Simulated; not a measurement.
**C2H7ClFNSZr: a spread of methods and bases**

Aim: run C2H7ClFNSZr under a spread of inputs, and see what each costs and gives.

Computed with an electronic-structure code, Gaussian basis. Level: the settings change from run to run.

### Step 1. The molecule

The structure was relaxed beforehand with PBE0-D4 in a triple-zeta def2 set. Zr takes a core potential in def2 sets; no spin-orbit term is included.

SMILES `C[N](C)[Zr]([F])([SH])[Cl]`, 14 atoms, charge 0, spin multiplicity 1.

Atoms are counted from 1 here; the program's logs count them from 0.

Bond lengths: C1–N2 1.444 Å, C1–H8 1.097 Å, C1–H9 1.097 Å, C1–H10 1.092 Å, N2–C3 1.448 Å, N2–Zr4 1.985 Å, C3–H11 1.097 Å, C3–H12 1.097 Å, C3–H13 1.095 Å, Zr4–F5 1.902 Å, Zr4–S6 2.448 Å, Zr4–Cl7 2.368 Å, S6–H14 1.348 Å. Angles: N2–C1–H8 110.9°, N2–C1–H9 111.1°, N2–C1–H10 110.8°, H8–C1–H9 107.9°, H8–C1–H10 108.0°, H9–C1–H10 108.0°, C1–N2–C3 113.9°, C1–N2–Zr4 128.0°, C3–N2–Zr4 118.0°, N2–C3–H11 111.0°, N2–C3–H12 111.2°, N2–C3–H13 111.0°, H11–C3–H12 108.5°, H11–C3–H13 107.5°, H12–C3–H13 107.5°, N2–Zr4–F5 109.4°, N2–Zr4–S6 100.5°, N2–Zr4–Cl7 110.7° and more.

### Step 2. wB97/STO-3G

Options: multiplicity 3.

in.yaml reads:

```yaml
crystal:
  periodic: [false, false, false]
  atoms:
    - {symbol: C, position_ang: [0.236636, 0.372590, 1.791666]}
    - {symbol: N, position_ang: [0.288045, -0.005446, 0.399055]}
    - {symbol: C, position_ang: [1.039366, -1.217025, 0.146288]}
    - {symbol: Zr, position_ang: [-0.540413, 0.918176, -1.150460]}
    - {symbol: F, position_ang: [-1.167789, 2.628986, -0.605038]}
    - {symbol: S, position_ang: [-2.400518, -0.597548, -1.633260]}
    - {symbol: Cl, position_ang: [0.963262, 1.000854, -2.977360]}
    - {symbol: H, position_ang: [-0.235234, -0.413784, 2.393794]}
    - {symbol: H, position_ang: [1.244119, 0.544817, 2.191157]}
    - {symbol: H, position_ang: [-0.340436, 1.290830, 1.922577]}
    - {symbol: H, position_ang: [0.602710, -2.068387, 0.682233]}
    - {symbol: H, position_ang: [2.085347, -1.108433, 0.458616]}
    - {symbol: H, position_ang: [1.038275, -1.463760, -0.921044]}
    - {symbol: H, position_ang: [-2.813369, 0.118120, -2.698225]}
basis:
  gaussian: {orbitals: STO-3G}
magnetization: {spin_polarized: true, initial_magnetization: 2}
hamiltonian: {xc: {name: wB97}}
output: {forces: true}
```

Run with:

```
$ dft run in.yaml --threads 2 --pin off --events-out ev --progress --plain --max-ram 31744MiB --backend cpu
```

Log, shortened:

```text
Functional definition: wB97
  name "wB97"
  cite "Chai & Head-Gordon, J. Chem. Phys. 128, 084106 (2008) doi:10.1063/1.2834918"
  cite "Becke, J. Chem. Phys. 107, 8554 (1997) doi:10.1063/1.475007"
[...]
  # The coefficients of nought are those of the uniform gas.
[...]
      + integral(e_c_pw_opposite_spin*poly(b97_u_opposite, 1, cos1, cos2, cos3, cos4))
910 factors; integrals over basis functions are off by at most 4.7e-5 eV
346 factors; integrals over basis functions are off by at most 2.4e-6 eV
[...]
mean field -124793.58333934 eV, -4586.0795995920 hartree, gradient 9.4e-6 eV, S^2 2.005426; 6 other end points of the search recorded, 0 dependent functions left out
[...]
reference -124793.58333170 eV, -4586.0795993111 hartree; 55, 53 occupied and 17, 19 virtual orbitals, 910 factors
Total energy: -124793.58333170 eV, -4586.0795993111 hartree
Atom 0 at     0.236636     0.372590     1.791666 Å, force    -0.050023     0.555375     1.763317 eV/Å
Atom 1 at     0.288045    -0.005446     0.399055 Å, force     2.759109    -2.883223     4.872795 eV/Å
Atom 2 at     1.039366    -1.217025     0.146288 Å, force     0.708196    -1.723467    -0.398955 eV/Å
Atom 3 at    -0.540413     0.918176    -1.150460 Å, force    -4.841483     4.628396    -7.062465 eV/Å
Atom 4 at    -1.167789     2.628986    -0.605038 Å, force     0.099066    -1.272854    -0.103018 eV/Å
Atom 5 at    -2.400518    -0.597548    -1.633260 Å, force     1.240770     0.987744     0.603365 eV/Å
Atom 6 at     0.963262     1.000854    -2.977360 Å, force     0.163667    -0.149521     0.170615 eV/Å
Atom 7 at    -0.235234    -0.413784     2.393794 Å, force    -0.117763    -0.383060     0.118922 eV/Å
Atom 8 at     1.244119     0.544817     2.191157 Å, force     0.414072    -0.055195     0.055696 eV/Å
Atom 9 at    -0.340436     1.290830     1.922577 Å, force    -0.225448     0.332331    -0.136295 eV/Å
Atom 10 at     0.602710    -2.068387     0.682233 Å, force    -0.160409    -0.249076     0.334006 eV/Å
Atom 11 at     2.085347    -1.108433     0.458616 Å, force     0.287320     0.179593     0.270846 eV/Å
Atom 12 at     1.038275    -1.463760    -0.921044 Å, force    -0.137035     0.130583    -0.378699 eV/Å
Atom 13 at    -2.813369     0.118120    -2.698225 Å, force    -0.140039    -0.097627    -0.110130 eV/Å
Dipole moment:     0.499262    -0.363249     1.546400 e Å
```

Run time: 23 s. Hardware: 2 threads of AMD EPYC 7R13, shared host; peak memory 0.49 GiB.

Largest force 9.733 eV/Å, dipole 8.00 D, ⟨S²⟩ 2.005.

### Step 3. wB97M-V/def2-mTZVPP

Set apart from the defaults: multiplicity 3, finite nuclei.

in.yaml: that of step 2 with these lines changed.

```diff
@@ -18,5 +18,4 @@
 basis:
-  gaussian: {orbitals: STO-3G}
+  gaussian: {orbitals: def2-mTZVPP, nuclear_model: gaussian}
 magnetization: {spin_polarized: true, initial_magnetization: 2}
-hamiltonian: {xc: {name: wB97}}
-output: {forces: true}
+hamiltonian: {xc: {name: wB97M-V}}
```

The command is unchanged.

Log, shortened:

```text
Functional definition: wB97M-V
  name "wB97M-V"
  cite "Mardirossian & Head-Gordon, J. Chem. Phys. 144, 214110 (2016) doi:10.1063/1.4952647"
  cite "Becke, J. Chem. Phys. 107, 8554 (1997) doi:10.1063/1.475007"
  cite "Vydrov & Van Voorhis, J. Chem. Phys. 133, 244103 (2010) doi:10.1063/1.3521275"
  # Of w^i u^j: cxij and so on, Table III.
[...]
  gx(w, u) = 1 - cx + cx01*u + cx10*w
  gss(w, u) = css00 + css04*u^4 + css10*w + css20*w^2 + css43*w^4*u^3
  gos(w, u) = cos00 + cos10*w + (cos20 + cos21*u)*w^2 + (cos60 + cos61*u)*w^6
[...]
      + integral(e_c_pw_mod_opposite_spin*gos(b97_w_opposite, b97_u_opposite)) + vv10(b, c)
1932 factors; their error is unknown
506 factors; integrals over basis functions are off by at most 7.7e-6 eV
[...]
mean field -31032.95377740 eV, -1140.4400164280 hartree, gradient 4.4e-6 eV, S^2 2.005084; 6 other end points of the search recorded, 0 dependent functions left out
reference -31032.95387000 eV, -1140.4400198310 hartree; 41, 39 occupied and 167, 169 virtual orbitals, 1932 factors
Total energy: -31032.95387000 eV, -1140.4400198310 hartree
```

Wall time 2.4 min (2 threads of AMD EPYC 7R13, shared host); peak memory 2.2 GiB.

⟨S²⟩ 2.005.

### Step 4. SPW92/def2-TZVP

Set apart from the defaults: multiplicity 3, atoms shaken by 0.03 Å, finite nuclei.

in.yaml reads:

```yaml
crystal:
  periodic: [false, false, false]
  atoms:
    - {symbol: C, position_ang: [0.209819, 0.319148, 1.800124]}
    - {symbol: N, position_ang: [0.294827, 0.056737, 0.371478]}
    - {symbol: C, position_ang: [1.011274, -1.260269, 0.119143]}
    - {symbol: Zr, position_ang: [-0.510952, 0.940853, -1.194077]}
    - {symbol: F, position_ang: [-1.216620, 2.643164, -0.580850]}
    - {symbol: S, position_ang: [-2.419656, -0.528389, -1.615505]}
    - {symbol: Cl, position_ang: [0.935449, 0.925037, -2.963667]}
    - {symbol: H, position_ang: [-0.260522, -0.404742, 2.404775]}
    - {symbol: H, position_ang: [1.218460, 0.494379, 2.157845]}
    - {symbol: H, position_ang: [-0.423832, 1.288753, 1.891262]}
    - {symbol: H, position_ang: [0.624917, -2.013843, 0.648442]}
    - {symbol: H, position_ang: [2.109160, -1.087411, 0.456915]}
    - {symbol: H, position_ang: [1.006939, -1.423089, -0.926509]}
    - {symbol: H, position_ang: [-2.810520, 0.120700, -2.685758]}
basis:
  gaussian: {orbitals: def2-TZVP, nuclear_model: gaussian}
magnetization: {spin_polarized: true, initial_magnetization: 2}
hamiltonian: {xc: {name: SPW92}}
output: {forces: true}
```

Run with:

```
$ dft run in.yaml --threads 2 --pin off --events-out ev --progress --plain --max-ram 31744MiB --backend cuda --devices 0, --max-vram 18GiB
```

Log, shortened:

```text
Functional definition: SPW92
  name "SPW92"
  cite "Dirac, Proc. Camb. Phil. Soc. 26, 376 (1930) doi:10.1017/S0305004100016108"
  cite "Slater, Phys. Rev. 81, 385 (1951) doi:10.1103/PhysRev.81.385"
  cite "Perdew & Wang, Phys. Rev. B 45, 13244 (1992) doi:10.1103/PhysRevB.45.13244"
[...]
1817 factors; their error is unknown
[...]
mean field -30908.42009329 eV, -1135.8634879487 hartree, gradient 2.1e-5 eV, S^2 2.002360; 10 other end points of the search recorded, 0 dependent functions left out
[...]
reference -30908.42017057 eV, -1135.8634907886 hartree; 41, 39 occupied and 239, 241 virtual orbitals, 1817 factors
Total energy: -30908.42017057 eV, -1135.8634907886 hartree
Atom 0 at     0.209819     0.319148     1.800124 Å, force    -0.724705     3.295380    -2.403446 eV/Å
Atom 1 at     0.294827     0.056737     0.371478 Å, force     2.621043    -3.777043     3.595838 eV/Å
[...]
Atom 4 at    -1.216620     2.643164    -0.580850 Å, force    -0.086286    -0.173135    -0.112920 eV/Å
Atom 5 at    -2.419656    -0.528389    -1.615505 Å, force     0.433183    -0.892901     0.800013 eV/Å
Atom 6 at     0.935449     0.925037    -2.963667 Å, force     1.160681    -0.077766    -1.108440 eV/Å
Atom 7 at    -0.260522    -0.404742     2.404775 Å, force    -0.738898    -1.630447     0.681240 eV/Å
Atom 8 at     1.218460     0.494379     2.157845 Å, force     0.640596     0.184195     0.515258 eV/Å
Atom 9 at    -0.423832     1.288753     1.891262 Å, force     1.023297    -1.137832     0.166804 eV/Å
Atom 10 at     0.624917    -2.013843     0.648442 Å, force    -1.827555    -3.379836     2.364262 eV/Å
Atom 11 at     2.109160    -1.087411     0.456915 Å, force    -1.222025    -0.301013    -0.463025 eV/Å
Atom 12 at     1.006939    -1.423089    -0.926509 Å, force     0.102387    -0.490479    -1.491831 eV/Å
Atom 13 at    -2.810520     0.120700    -2.685758 Å, force    -0.938793     0.637844    -1.295491 eV/Å
Dipole moment:     0.381845    -0.539420     0.805210 e Å
```

It took 19 s on 1 × H100 (card shared with other runs) with 2 threads of AMD EPYC 7R13, shared host; peak host memory 0.97 GiB.

Largest force 5.869 eV/Å, dipole 5.00 D, ⟨S²⟩ 2.002.

### Step 5. CAM-B3LYP/def2-mTZVP

Options: charge +1, multiplicity 2, atoms shaken by 0.15 Å, D3(BJ) dispersion.

in.yaml reads:

```yaml
crystal:
  periodic: [false, false, false]
  atoms:
    - {symbol: C, position_ang: [0.533351, 0.324076, 1.687511]}
    - {symbol: N, position_ang: [0.234753, 0.002598, 0.529844]}
    - {symbol: C, position_ang: [1.103609, -1.146271, 0.153400]}
    - {symbol: Zr, position_ang: [-0.652489, 0.825401, -0.914145]}
    - {symbol: F, position_ang: [-1.126584, 2.683388, -0.740468]}
    - {symbol: S, position_ang: [-2.345584, -0.536743, -1.442418]}
    - {symbol: Cl, position_ang: [0.725356, 1.078883, -2.670623]}
    - {symbol: H, position_ang: [-0.038331, 0.059636, 2.277268]}
    - {symbol: H, position_ang: [1.330286, 0.519643, 2.023823]}
    - {symbol: H, position_ang: [-0.486537, 1.520075, 2.009295]}
    - {symbol: H, position_ang: [0.824503, -1.842702, 0.731046]}
    - {symbol: H, position_ang: [2.000278, -1.250097, 0.249572]}
    - {symbol: H, position_ang: [0.992955, -1.513666, -0.970282]}
    - {symbol: H, position_ang: [-2.871119, -0.061401, -2.726040]}
basis:
  gaussian: {orbitals: def2-mTZVP}
total_charge: 1
magnetization: {spin_polarized: true, initial_magnetization: 1}
hamiltonian: {xc: {name: CAM-B3LYP}, dispersion: d3bj}
output: {forces: true}
```

Run with:

```
$ dft run in.yaml --threads 2 --pin off --events-out ev --progress --plain --max-ram 31744MiB --backend cpu
```

Log:

```text
Functional definition: CAM-B3LYP
  name "CAM-B3LYP"
  cite "Yanai, Tew & Handy, Chem. Phys. Lett. 393, 51 (2004) doi:10.1016/j.cplett.2004.06.011"
  cite "Iikura, Tsuneda, Yanai & Hirao, J. Chem. Phys. 115, 3540 (2001) doi:10.1063/1.1383587"
  cite "Becke, Phys. Rev. A 38, 3098 (1988) doi:10.1103/PhysRevA.38.3098"
  cite "Lee, Yang & Parr, Phys. Rev. B 37, 785 (1988) doi:10.1103/PhysRevB.37.785"
  cite "Vosko, Wilk & Nusair, Can. J. Phys. 58, 1200 (1980) doi:10.1139/p80-159"
  parameter alpha = 0.19
  parameter beta = 0.46
  parameter omega = 0.33/bohr
  parameter ac = 0.81
  # Exact exchange under (alpha + beta erf(omega r))/r, Becke's under what is left of 1/r.
  exchange = (1 - alpha - beta)*b88_x + beta*b88_x_sr(omega) + alpha*exact_x + beta*exact_x_lr(omega)
  correlation = (1 - ac)*vwn5_c + ac*lyp_c
1671 factors; integrals over basis functions are off by at most 1.1e-3 eV
499 factors; integrals over basis functions are off by at most 1.1e-5 eV
mean field evaluation 1: about -30995.8231 eV, gradient 7.7e1 eV
mean field evaluation 2: about -30887.5275 eV, gradient 1.6e2 eV
mean field evaluation 4: about -31019.3666 eV, gradient 2.1e1 eV
mean field evaluation 8: about -31021.4591 eV, gradient 2.6e0 eV
mean field evaluation 16: about -31021.7574 eV, gradient 3.1e-1 eV
mean field evaluation 32: about -31021.7587 eV, gradient 9.2e-5 eV
mean field -31021.75875000 eV, -1140.0286067592 hartree, gradient 3.5e-5 eV, S^2 0.783266; 4 other end points of the search recorded, 0 dependent functions left out
the calculation of the forces begins
reference -31021.75891366 eV, -1140.0286127737 hartree; 40, 39 occupied and 134, 135 virtual orbitals, 1671 factors
Total energy: -31022.17477611 eV, -1140.0438954367 hartree
Atom 0 at     0.533351     0.324076     1.687511 Å, force    -3.421686     7.647175    -5.896212 eV/Å
Atom 1 at     0.234753     0.002598     0.529844 Å, force     4.047528    -6.098656    -2.151938 eV/Å
Atom 2 at     1.103609    -1.146271     0.153400 Å, force    -8.042321     3.149723    -8.667264 eV/Å
Atom 3 at    -0.652489     0.825401    -0.914145 Å, force    -2.189446     5.747941    -4.106551 eV/Å
Atom 4 at    -1.126584     2.683388    -0.740468 Å, force    -0.094174    -0.670853     0.430762 eV/Å
Atom 5 at    -2.345584    -0.536743    -1.442418 Å, force    -3.408843    -1.306673    -2.687298 eV/Å
Atom 6 at     0.725356     1.078883    -2.670623 Å, force     1.158121    -0.130645    -1.278478 eV/Å
Atom 7 at    -0.038331     0.059636     2.277268 Å, force   -10.260383    -5.160735    11.104697 eV/Å
Atom 8 at     1.330286     0.519643     2.023823 Å, force    11.822268     2.240369     4.129133 eV/Å
Atom 9 at    -0.486537     1.520075     2.009295 Å, force     2.177184    -1.277646    -0.528379 eV/Å
Atom 10 at     0.824503    -1.842702     0.731046 Å, force    -3.163535    -5.592560     4.075025 eV/Å
Atom 11 at     2.000278    -1.250097     0.249572 Å, force    10.994419     1.231270     1.447946 eV/Å
Atom 12 at     0.992955    -1.513666    -0.970282 Å, force    -0.430453     0.919485     2.205564 eV/Å
Atom 13 at    -2.871119    -0.061401    -2.726040 Å, force     0.811321    -0.698196     1.922992 eV/Å
Dipole moment:     0.561237    -0.929223     1.431263 e Å
```

Wall time 22 s (2 threads of AMD EPYC 7R13, shared host); peak memory 1 GiB.

Largest force 15.976 eV/Å, ⟨S²⟩ 0.783.

[end of part 1 of 2]
